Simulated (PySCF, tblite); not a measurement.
# C12H12Ge: geometry, infrared bands, NMR shifts, spin-spin couplings and electronic excitations

What infrared bands, NMR shifts, spin-spin couplings and electronic excitations should C12H12Ge (`c1cc[c]([GeH2][c]2ccccc2)cc1`) show?

The runs use tblite 0.8.0 and PySCF 2.14.0, with density-fitted response routines of our own; the level of theory stands in each step. All values are computed, except where a source is named. Atoms count from 0, in the outputs and in this text.

**Measured values to compare with.**

U. Herzog, Habilitationsschrift, TU Bergakademie Freiberg, 2002/2003 reports, for a solution: 73Ge shift of Ge4 in C6D6 against GeMe4 -108.5 ppm.

How close the calculation comes is told below.

### 1 Starting geometry

25 atoms, charge 0, multiplicity 1; geometry from: force field or distance geometry start.

Bonds of the start (Å): C0–C1 1.38, C1–C2 1.42, C2–C3 1.38, C3–Ge4 1.92, Ge4–C5 1.89, C5–C6 1.40, C6–C7 1.37, C7–C8 1.38, C8–C9 1.40, C9–C10 1.40, C3–C11 1.40, C11–C12 1.40, C12–C0 1.37, C10–C5 1.37, C0–H13 1.08, C1–H14 1.10, C2–H15 1.08, Ge4–H16 1.54, Ge4–H17 1.57, C6–H18 1.10, C7–H19 1.09, C8–H20 1.07, C9–H21 1.10, C10–H22 1.06, C11–H23 1.07, C12–H24 1.08.

### 2 Relaxing the molecule with GFN2-xTB

What the job is given:

```
{"job": {"kind": "relax", "xc": "GFN2-xTB", "basis": "xTB"}, "charge": 0, "multiplicity": 1}
C     -4.040000     0.847100     0.324400
C     -2.916800     1.426200     0.882900
C     -1.681200     0.734500     0.901700
C     -1.594500    -0.513000     0.329700
Ge     0.030000    -1.534600     0.305300
C      1.577400    -0.487000     0.029800
C      2.816800    -1.074800     0.302300
C      4.002400    -0.401800     0.150800
C      4.018300     0.902600    -0.298100
C      2.797900     1.520500    -0.575400
C      1.607300     0.808300    -0.409000
C     -2.735000    -1.107000    -0.233100
C     -3.942600    -0.404700    -0.219800
H     -4.997600     1.336900     0.296800
H     -3.004700     2.421600     1.332300
H     -0.813700     1.190300     1.353700
H      0.123000    -2.455500     1.535900
H     -0.082400    -2.489500    -0.934900
H      2.879500    -2.109500     0.668000
H      4.967800    -0.865500     0.366100
H      4.962200     1.397500    -0.404400
H      2.764800     2.562400    -0.934000
H      0.703600     1.323300    -0.620200
H     -2.683000    -2.080600    -0.672300
H     -4.770600    -0.923600    -0.690700
```

The run is started by

```console
OMP_NUM_THREADS=2 python probes_run.py task.json out
```

This one command runs all jobs of the session in turn.

Standard output:

```text
step      E/eV     max force
  0    -916.30199    1.829
  1    -916.45960    0.847
  2    -916.50763    0.343
  3    -916.52561    0.267
  4    -916.53801    0.374
  5    -916.55115    0.328
  6    -916.56020    0.186
  7    -916.56510    0.140
  8    -916.56843    0.158
  9    -916.57103    0.153
 10    -916.57304    0.115
 11    -916.57484    0.122
 12    -916.57702    0.124
 13    -916.57978    0.162
 14    -916.58213    0.132
 15    -916.58339    0.070
 16    -916.58406    0.064
 17    -916.58466    0.055
 18    -916.58523    0.070
 19    -916.58564    0.054
 20    -916.58589    0.034
 21    -916.58610    0.039
 22    -916.58636    0.056
 23    -916.58664    0.047
 24    -916.58688    0.034
 25    -916.58707    0.032
 26    -916.58727    0.050
 27    -916.58750    0.058
 28    -916.58775    0.046
 29    -916.58802    0.034
 30    -916.58833    0.039
 31    -916.58867    0.047
 32    -916.58900    0.042
 33    -916.58932    0.051
 34    -916.58964    0.047
 35    -916.59002    0.051
 36    -916.59043    0.054
 37    -916.59083    0.048
 38    -916.59119    0.042
 39    -916.59154    0.061
 40    -916.59191    0.079
 41    -916.59229    0.063
 42    -916.59262    0.033
 43    -916.59290    0.033
 44    -916.59319    0.053
 45    -916.59351    0.059
 46    -916.59386    0.045
 47    -916.59419    0.048
 48    -916.59448    0.042
 49    -916.59472    0.050
 50    -916.59493    0.033
 51    -916.59510    0.026
 52    -916.59529    0.039
 53    -916.59550    0.057
 54    -916.59575    0.056
 55    -916.59601    0.040
 56    -916.59627    0.043
 57    -916.59655    0.049
 58    -916.59683    0.055
 59    -916.59710    0.040
 60    -916.59736    0.036
 61    -916.59767    0.044
 62    -916.59807    0.056
 63    -916.59861    0.055
 64    -916.59925    0.065
 65    -916.60003    0.075
 66    -916.60096    0.071
 67    -916.60191    0.086
 68    -916.60265    0.058
 69    -916.60307    0.044
 70    -916.60329    0.041
 71    -916.60351    0.055
 72    -916.60378    0.045
 73    -916.60435    0.034
 74    -916.60458    0.038
 75    -916.60507    0.052
 76    -916.60544    0.049
 77    -916.60586    0.042
 78    -916.60623    0.047
 79    -916.60666    0.043
 80    -916.60708    0.044
 81    -916.60737    0.033
 82    -916.60754    0.043
 83    -916.60774    0.030
 84    -916.60801    0.030
 85    -916.60831    0.034
 86    -916.60869    0.038
 87    -916.60902    0.042
 88    -916.60933    0.031
 89    -916.60964    0.040
 90    -916.60995    0.047
 91    -916.61019    0.039
 92    -916.61033    0.029
 93    -916.61044    0.025
 94    -916.61055    0.027
 95    -916.61067    0.036
 96    -916.61079    0.032
 97    -916.61088    0.022
 98    -916.61094    0.017
 99    -916.61098    0.012
100    -916.61100    0.008
```

Along the way: (not every step is listed)

```
step  energy from step 0 (eV)  largest force (eV/Å)
   0                   0.0000                1.8286
   1                  -0.1576                0.8475
   2                  -0.2056                0.3426
   3                  -0.2236                0.2672
   4                  -0.2360                0.3742
   5                  -0.2492                0.3282
   6                  -0.2582                0.1862
   7                  -0.2631                0.1405
   8                  -0.2664                0.1582
  16                  -0.2821                0.0640
  24                  -0.2849                0.0339
  32                  -0.2870                0.0419
  40                  -0.2899                0.0787
  48                  -0.2925                0.0419
  56                  -0.2943                0.0430
  64                  -0.2973                0.0652
  72                  -0.3018                0.0454
  80                  -0.3051                0.0436
  88                  -0.3073                0.0314
  95                  -0.3087                0.0360
  96                  -0.3088                0.0323
  97                  -0.3089                0.0222
  98                  -0.3089                0.0173
  99                  -0.3090                0.0117
 100                  -0.3090                0.0081
```

Distances of close pairs at the start and the end, largest changes first:

```
   bond  before (Å)  after (Å)  change (Å)
 Ge4–C5       1.889      1.962      +0.073
Ge4–H17       1.569      1.508      -0.061
 C3–Ge4       1.919      1.960      +0.041
  C1–C2       1.416      1.383      -0.034
Ge4–H16       1.540      1.509      -0.031
C10–H22       1.061      1.083      +0.022
 C9–H21       1.102      1.081      -0.021
 C5–C10       1.368      1.389      +0.021
```

The final coordinates are the input of the step that follows.

### 3 Harmonic vibrations with GFN2-xTB

What the job is given:

```
{"job": {"kind": "ir", "xc": "GFN2-xTB", "basis": "xTB"}, "charge": 0, "multiplicity": 1}
C     -3.888788     0.963120     0.375694
C     -2.793310     1.299768     1.153926
C     -1.660396     0.507561     1.129082
C     -1.602968    -0.629256     0.331360
Ge     0.026257    -1.718071     0.298409
C      1.611856    -0.595178     0.027930
C      2.853558    -0.986944     0.512523
C      3.971228    -0.196183     0.316777
C      3.859533     1.002186    -0.368249
C      2.627731     1.404680    -0.855903
C      1.513548     0.609604    -0.656933
C     -2.707080    -0.953504    -0.446089
C     -3.844004    -0.165259    -0.425357
H     -4.774797     1.581289     0.391459
H     -2.822557     2.182119     1.777617
H     -0.800997     0.773114     1.732664
H      0.210201    -2.491204     1.580899
H     -0.111670    -2.757452    -0.785958
H      2.938706    -1.922498     1.050422
H      4.931085    -0.511543     0.700651
H      4.731003     1.622761    -0.519211
H      2.536674     2.340043    -1.389862
H      0.549114     0.928401    -1.032679
H     -2.670000    -1.834575    -1.073913
H     -4.694861    -0.428837    -1.037434
```

Standard output:

```text
mode    cm-1     km/mol
  1       6.2      0.04
  2      24.3      0.01
  3      38.4      0.01
  4     133.0      0.04
  5     144.9      0.58
  6     166.6      0.23
  7     217.5      1.51
  8     281.6     11.92
  9     308.8     14.83
 10     358.9      0.53
 11     360.6      0.54
 12     363.5     18.79
 13     418.5     10.56
 14     460.8     67.24
 15     588.2      0.16
 16     588.3      0.16
 17     617.2      1.02
 18     641.5      1.15
 19     643.5     40.88
 20     659.8     37.20
 21     668.3      5.19
 22     680.3    355.94
 23     732.9     18.95
 24     735.4      4.78
 25     842.5    222.84
 26     875.0      0.12
 27     876.1      0.25
 28     896.9      0.16
 29     897.9      0.14
 30     925.7      0.01
 31     926.6      0.05
 32     933.8      0.03
 33     934.0      0.00
 34     967.6      1.84
 35     968.2      0.61
 36    1081.2      0.40
 37    1081.8      0.80
 38    1109.7      3.01
 39    1112.3     13.24
 40    1117.6      2.18
 41    1118.6      0.98
 42    1181.8      0.06
 43    1182.1      0.05
 44    1198.4      1.98
 45    1200.1      0.19
 46    1281.2      3.29
 47    1283.0      1.69
 48    1315.2      0.38
 49    1316.0      0.12
 50    1420.8      5.62
 51    1423.1      3.31
 52    1457.4      0.25
 53    1458.6      2.72
 54    1579.5      1.62
 55    1580.4      0.88
 56    1590.9      0.01
 57    1591.0      0.12
 58    1917.1    338.51
 59    1977.1    488.99
 60    3035.4     48.13
 61    3039.0     14.94
 62    3043.4     19.31
 63    3043.7     34.05
 64    3067.9      0.94
 65    3068.1      0.03
 66    3073.5     88.18
 67    3073.7     72.38
 68    3085.3    116.14
 69    3085.8     35.95
```

Which atoms move in the most intense modes:

```
cm⁻¹  km/mol                                   atoms
 461    67.2    H17 17 %, H16 16 %, C5 16 %, C3 12 %
 680   355.9                      H16 35 %, H17 29 %
 842   222.8                      H17 49 %, H16 49 %
1917   338.5                      H16 52 %, H17 47 %
1977   489.0                      H17 51 %, H16 47 %
3074    88.2  H19 29 %, H21 24 %, H24 21 %, H14 15 %
3074    72.4  H24 29 %, H14 23 %, H19 19 %, H21 17 %
3085   116.1            H13 35 %, H20 22 %, H24 12 %
```

### 4 Geometry optimisation at PBE0-D3(BJ)/def2-SVP

What the job is given:

```
{"job": {"xc": "PBE0", "basis": "def2-SVP", "d3": "d3bj", "grid": 1, "shake": 0.01, "kind": "geom"}, "charge": 0, "multiplicity": 1}
C     -3.868380     0.937560     0.379870
C     -2.798990     1.295240     1.151770
C     -1.680600     0.505240     1.120430
C     -1.569740    -0.627000     0.327830
Ge     0.023440    -1.724750     0.287860
C      1.607950    -0.590360     0.025540
C      2.863140    -0.988940     0.512770
C      3.986690    -0.190730     0.311720
C      3.857700     1.007590    -0.348900
C      2.625030     1.402240    -0.845880
C      1.504680     0.606690    -0.648110
C     -2.701280    -0.952590    -0.439390
C     -3.872290    -0.155050    -0.434950
H     -4.791480     1.584050     0.398460
H     -2.827000     2.171350     1.777880
H     -0.801520     0.787170     1.740140
H      0.212140    -2.480090     1.578840
H     -0.120930    -2.751610    -0.780130
H      2.936560    -1.930330     1.052710
H      4.906150    -0.504640     0.705560
H      4.714610     1.623370    -0.528850
H      2.544250     2.319700    -1.399010
H      0.556210     0.939970    -1.054260
H     -2.674980    -1.831290    -1.080010
H     -4.678950    -0.440750    -1.033890
```

Standard output:

```text
step   0  E = -2540.10979314  max force = 0.056152
step   1  E = -2540.12154624  max force = 0.008972
step   2  E = -2540.12191207  max force = 0.007312
step   3  E = -2540.12193211  max force = 0.003949
step   4  E = -2540.12222173  max force = 0.000434
step   5  E = -2540.12222574  max force = 0.000275
optimisation converged
```

It took 1.9 min on 2 threads of AMD EPYC 9R45, shared host; peak memory 1.8 GiB.

Step by step:

```
step  energy from step 0 (eV)  largest force component (eV/Å)
   0                   0.0000                          2.8875
   1                  -0.3198                          0.4614
   2                  -0.3298                          0.3760
   3                  -0.3303                          0.2031
   4                  -0.3382                          0.0223
   5                  -0.3383                          0.0141
```

Close pairs (by a distance rule), those that changed most:

```
   bond  before (Å)  after (Å)  change (Å)
Ge4–H17       1.489      1.543      +0.055
C12–H24       1.045      1.093      +0.048
 C7–H19       1.048      1.093      +0.045
Ge4–H16       1.508      1.543      +0.036
 C0–H13       1.127      1.093      -0.034
 C0–C12       1.363      1.394      +0.031
  C0–C1       1.367      1.395      +0.028
  C1–C2       1.370      1.394      +0.024
```

The next job starts from the end point, and lists it.

```
                         at the end point                value
  point group (found at 0.08 Å tolerance)                   C1
rotational constants (GHz, main isotopes)  1.260, 0.361, 0.306
                        dipole moment (D)                 0.83
```

### 5 NMR shieldings: PBE0/pcSseg-1

What the job is given:

```
{"job": {"kind": "nmr", "xc": "PBE0", "basis": "pcSseg-1"}, "charge": 0, "multiplicity": 1}
C     -4.222224     0.840113     0.214619
C     -3.114702     1.172586     0.994797
C     -1.968613     0.380763     0.950853
C     -1.909874    -0.754596     0.129866
Ge    -0.301413    -1.850703     0.076156
C      1.253576    -0.707801    -0.196581
C      2.513383    -1.074926     0.294662
C      3.625803    -0.259993     0.088526
C      3.491107     0.938725    -0.610888
C      2.242724     1.319419    -1.101135
C      1.132474     0.501627    -0.894218
C     -3.028546    -1.073419    -0.650434
C     -4.177707    -0.283540    -0.608798
H     -5.121346     1.460434     0.247083
H     -3.143565     2.054530     1.639635
H     -1.104205     0.658466     1.561633
H     -0.102622    -2.623618     1.396954
H     -0.457935    -2.872575    -1.069505
H      2.632304    -2.008764     0.852455
H      4.601403    -0.559812     0.479410
H      4.361274     1.580223    -0.770816
H      2.131968     2.260174    -1.646342
H      0.156329     0.815077    -1.276222
H     -3.005378    -1.950230    -1.304140
H     -5.041580    -0.546042    -1.224561
```

Method: GIAO PBE0/pcSseg-1 NMR shielding, non-relativistic, gas phase.

Standard output:

```text
coarse grid: 99240 points
cycle   1  E = -2540.3094962704  dE =  1.399e+00  |g| = 9.420e-01  |ddm| = 5.139e+00
cycle   2  E = -2540.2813951232  dE =  2.810e-02  |g| = 9.788e-01  |ddm| = 1.450e+00
cycle   3  E = -2540.4017949523  dE = -1.204e-01  |g| = 8.903e-02  |ddm| = 8.042e-01
cycle   4  E = -2540.4028690780  dE = -1.074e-03  |g| = 3.853e-02  |ddm| = 1.160e-01
cycle   5  E = -2540.4032254184  dE = -3.563e-04  |g| = 1.408e-02  |ddm| = 5.080e-02
cycle   6  E = -2540.4032841267  dE = -5.871e-05  |g| = 1.712e-03  |ddm| = 1.957e-02
cycle   7  E = -2540.4032847489  dE = -6.222e-07  |g| = 1.101e-03  |ddm| = 3.712e-03
final grid: 212000 points
cycle   8  E = -2540.4033582503  dE =  5.294e-07  |g| = 1.901e-03  |ddm| = 4.812e-03
cycle   9  E = -2540.4033558682  dE =  2.382e-06  |g| = 3.445e-03  |ddm| = 5.515e-03
cycle  10  E = -2540.4033592542  dE = -3.386e-06  |g| = 2.143e-04  |ddm| = 3.633e-03
cycle  11  E = -2540.4033592659  dE = -1.174e-08  |g| = 2.403e-05  |ddm| = 2.105e-04
cycle  12  E = -2540.4033592660  dE = -9.823e-11  |g| = 1.311e-05  |ddm| = 3.669e-05
converged SCF energy = -2540.4033592660

GIAO shielding tensors (ppm)
atom      isotropic    diamagn.    paramagn.     s11        s22        s33       span
  0 C       49.147     254.323    -205.176    -62.063     33.427    176.079    238.141
  1 C       50.530     253.535    -203.005    -62.543     39.418    174.714    237.257
  2 C       42.837     252.963    -210.126    -74.682     31.624    171.568    246.250
  3 C       44.880     263.403    -218.523    -49.280      1.074    182.847    232.128
  4 Ge    1461.336    2756.061   -1294.725   1372.689   1444.187   1567.133    194.444
  5 C       44.537     263.278    -218.741    -49.173      1.028    181.755    230.928
  6 C       42.863     251.152    -208.290    -74.880     36.811    166.656    241.536
  7 C       50.847     254.016    -203.169    -61.483     39.833    174.192    235.675
  8 C       49.444     254.709    -205.265    -61.482     34.068    175.746    237.228
  9 C       50.644     253.970    -203.325    -62.418     39.892    174.459    236.877
 10 C       43.070     254.206    -211.136    -74.093     30.659    172.643    246.736
 11 C       41.850     249.796    -207.946    -76.568     37.455    164.662    241.230
 12 C       50.593     253.381    -202.788    -61.618     39.229    174.168    235.786
 13 H       23.718      27.260      -3.541     20.409     24.564     26.181      5.772
 14 H       23.769      30.832      -7.063     20.324     23.858     27.124      6.800
 15 H       23.678      34.730     -11.053     19.446     21.094     30.493     11.047
 16 H       26.047      30.126      -4.078     19.706     21.680     36.756     17.050
 17 H       26.191      30.404      -4.213     19.419     22.306     36.848     17.429
 18 H       23.465      31.913      -8.448     19.013     21.955     29.427     10.414
 19 H       23.758      28.255      -4.497     20.310     24.317     26.649      6.339
 20 H       23.791      28.317      -4.526     20.388     24.689     26.297      5.910
 21 H       23.886      31.496      -7.610     20.226     23.877     27.553      7.327
 22 H       23.901      35.556     -11.655     18.687     21.802     31.214     12.528
 23 H       23.401      31.545      -8.144     18.916     21.906     29.380     10.463
 24 H       23.721      27.361      -3.640     20.305     24.220     26.639      6.334
```

Run time: 57 s. Hardware: 2 threads of AMD EPYC 9R45, shared host; peak memory 2.7 GiB.

The references, computed at this level on geometries of the same kind, shield at (ppm): 1H TMS 31.27, 13C TMS 184.4, 73Ge GeMe4 1330. Their shielding less the atom's gives the shift. The references are single molecules in the gas phase. Atoms listed in one row are averaged.

```
             atoms                            environment  σ (ppm)  δ (ppm)  measured
  C2, C6, C10, C11                            aromatic CH     42.7    141.8         –
            C3, C5            substituted aromatic carbon     44.7    139.7         –
            C0, C8                            aromatic CH     49.3    135.1         –
   C1, C7, C9, C12                            aromatic CH     50.7    133.8         –
H15, H18, H22, H23             hydrogen on an aromatic CH    23.61     7.66         –
          H13, H20             hydrogen on an aromatic CH    23.75     7.51         –
H14, H19, H21, H24             hydrogen on an aromatic CH    23.78     7.48         –
          H16, H17  hydrogen on a germanium bonded to 2 C    26.12     5.15         –
               Ge4           germanium bonded to 2 C, 2 H     1461     -131      -108
```

Measured values: solution, C6D6; U. Herzog, Habilitationsschrift, TU Bergakademie Freiberg, 2002/2003, against GeMe4.

Charges from the same density, by scheme (e):

```
           atoms  Mulliken    IAO  Hirshfeld  ESP fit
          C0, C8     -0.09  -0.15      -0.05    -0.13
 C1, C7, C9, C12     -0.08  -0.15      -0.05    -0.15
C2, C6, C10, C11     -0.05  -0.14      -0.05    -0.18
          C3, C5     -0.48  -0.24      -0.09     0.06
             Ge4      0.73   0.62       0.33     0.09
```

Mayer bond orders: C0–C1 1.42, C1–C2 1.45, C2–C3 1.38, C3–Ge4 0.85, Ge4–C5 0.83, C5–C6 1.40, C6–C7 1.45, C7–C8 1.43, C8–C9 1.43, C9–C10 1.45, C3–C11 1.41, C11–C12 1.44, C12–C0 1.43, C10–C5 1.39.

Ring of atoms C0, C1, C2, C3, C11, C12: NICS(0) -7.7, NICS(1) -11.0, NICS(1)zz -28.3 ppm (means of both faces).

Ring of atoms C5, C6, C7, C8, C9, C10: NICS(0) -7.8, NICS(1) -11.2, NICS(1)zz -28.2 ppm (means of both faces).

Orbitals, density, ELF and potential are computed afterwards from the orbital file.

Frontier orbitals at PBE0/pcSseg-1, with the share of their density that lies nearest to each atom:

```
orbital  energy (eV)                                                                   lies on
   HOMO        -7.24  C5, C8 about 15 % each; C0, C3 about 10 % each; 4 C atoms about 7 % each
   LUMO        -0.64                           C0, C3 about 17 % each; C2, C12 about 10 % each
```

ELF in a plane through or near 7 of the atoms.

Ten even steps from '0' (0.00) to '9' (1.00):
```
0000000000000000000000000000
0000000000000000000000000000
0000000000000000000000000000
0000000000000110000000000000
0000000010001321000000000000
0000000362002112000100000000
0000000485021762323421000000
0002431545564546767543100000
0007996927428348427455300000
0006981265546115552157300000
0001355620685005870178300000
0000027731464004653610761000
0001686575553002556858999000
0004997455431000245538999000
0001672122210000012102872000
0000000000000000000000000000
0000000000000000000000000000
0000000000000000000000000000
0000000000000000000000000000
0000000000000000000000000000
```
The map spans 15.0 Å across and 10.7 Å up, centred on the molecule. Atoms in the plane (x, y in Å): C0 (3.9, -0.9), C3 (1.6, 0.7), Ge4 (0.0, 1.8), C5 (-1.6, 0.6), C6 (-2.8, 1.0), C7 (-4.0, 0.2), H13 (4.8, -1.5).

log10 of the density (e/Å³) in the same plane.

Values, 10 rows by 14 columns:
```
-4.0 -4.0 -4.0 -4.0 -4.0 -4.0 -4.0 -4.0 -4.0 -4.0 -4.0 -4.0 -4.0 -4.0
-4.0 -4.0 -4.0 -4.0 -3.9 -3.2 -2.5 -2.3 -2.9 -4.0 -4.0 -4.0 -4.0 -4.0
-4.0 -4.0 -4.0 -3.0 -2.1 -2.2 -1.3 -1.0 -2.0 -2.6 -3.0 -4.0 -4.0 -4.0
-4.0 -3.6 -2.5 -1.6 -0.4 -1.0 -0.3  1.3 -0.8 -1.1 -1.6 -2.4 -3.5 -4.0
-4.0 -2.5 -0.9 -0.1  0.4  0.3 -0.1 -0.3  1.2 -0.1 -0.6 -1.3 -2.5 -4.0
-4.0 -2.7 -1.1  0.3 -0.5 -0.2 -0.6 -1.2  0.0 -0.6  0.0 -0.7 -2.1 -4.0
-4.0 -2.9 -1.2 -0.1 -0.4 -0.7 -1.2 -1.8 -1.0 -0.4  0.1  0.3 -1.4 -3.7
-4.0 -3.3 -1.8 -1.4 -1.4 -1.7 -2.3 -3.0 -2.1 -1.6 -1.6 -1.4 -2.3 -4.0
-4.0 -4.0 -3.5 -3.0 -2.7 -2.9 -3.7 -4.0 -3.6 -3.0 -3.0 -3.3 -3.9 -4.0
-4.0 -4.0 -4.0 -4.0 -4.0 -4.0 -4.0 -4.0 -4.0 -4.0 -4.0 -4.0 -4.0 -4.0
```
The map spans 15.0 Å across and 10.7 Å up, centred on the molecule. Atoms in the plane (x, y in Å): C0 (3.9, -0.9), C3 (1.6, 0.7), Ge4 (0.0, 1.8), C5 (-1.6, 0.6), C6 (-2.8, 1.0), C7 (-4.0, 0.2), H13 (4.8, -1.5).

On the surface of density 0.002 e/bohr³ the electrostatic potential runs, from the 1st to the 99th percentile, from -0.71 V near C9 to 0.86 V near H13.

(Part 1 of 3 ends here.)
